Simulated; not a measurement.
The system is MgCdS2.

```
Cd S Mg
1.0
     3.80768    0.00000    0.00000
     0.00000    3.80768    0.00000
     0.00000    0.00000    5.38570
Cd S Mg
1 2 1
Direct
  0.00000 0.00000 0.00000
  0.50000 0.50000 0.00000
  0.00000 0.00000 0.50000
  0.50000 0.50000 0.50000
```

The cell comes from a database or a generator and needn't be the stable form of this composition.

Base run:

| Property | Result |
| --- | --- |
| Program | unnamed code |
| Functional | LDA |
| Potentials or basis | all-electron LAPW, scalar-relativistic |
| Cutoff | 198 eV |
| Density cutoff | 793 eV |
| Basis error allowed | 0.002 eV/atom |
| k mesh | 7 × 7 × 5 |
| Occupations | fermi-dirac, width 0.05 eV |
| Spin | no spin polarisation |

Its results: pressure -5.5 GPa.

Task: The run is repeated on the same cell with these changes: functional from LDA to PBEsol. What comes out?

Result: Pressure -3.1 GPa.

PBEsol binds less tightly than LDA, so the same cell stands under more pressure.

Not every run made on this cell is shown here.

Wall-clock times with 4 atoms in the input: LDA band structure, 12 s; PBEsol band structure, 12 s. They ran on 2 threads of Arm Neoverse V2. This isn't a like-for-like benchmark. The hosts were shared, so the times are rough. The program was a development build.
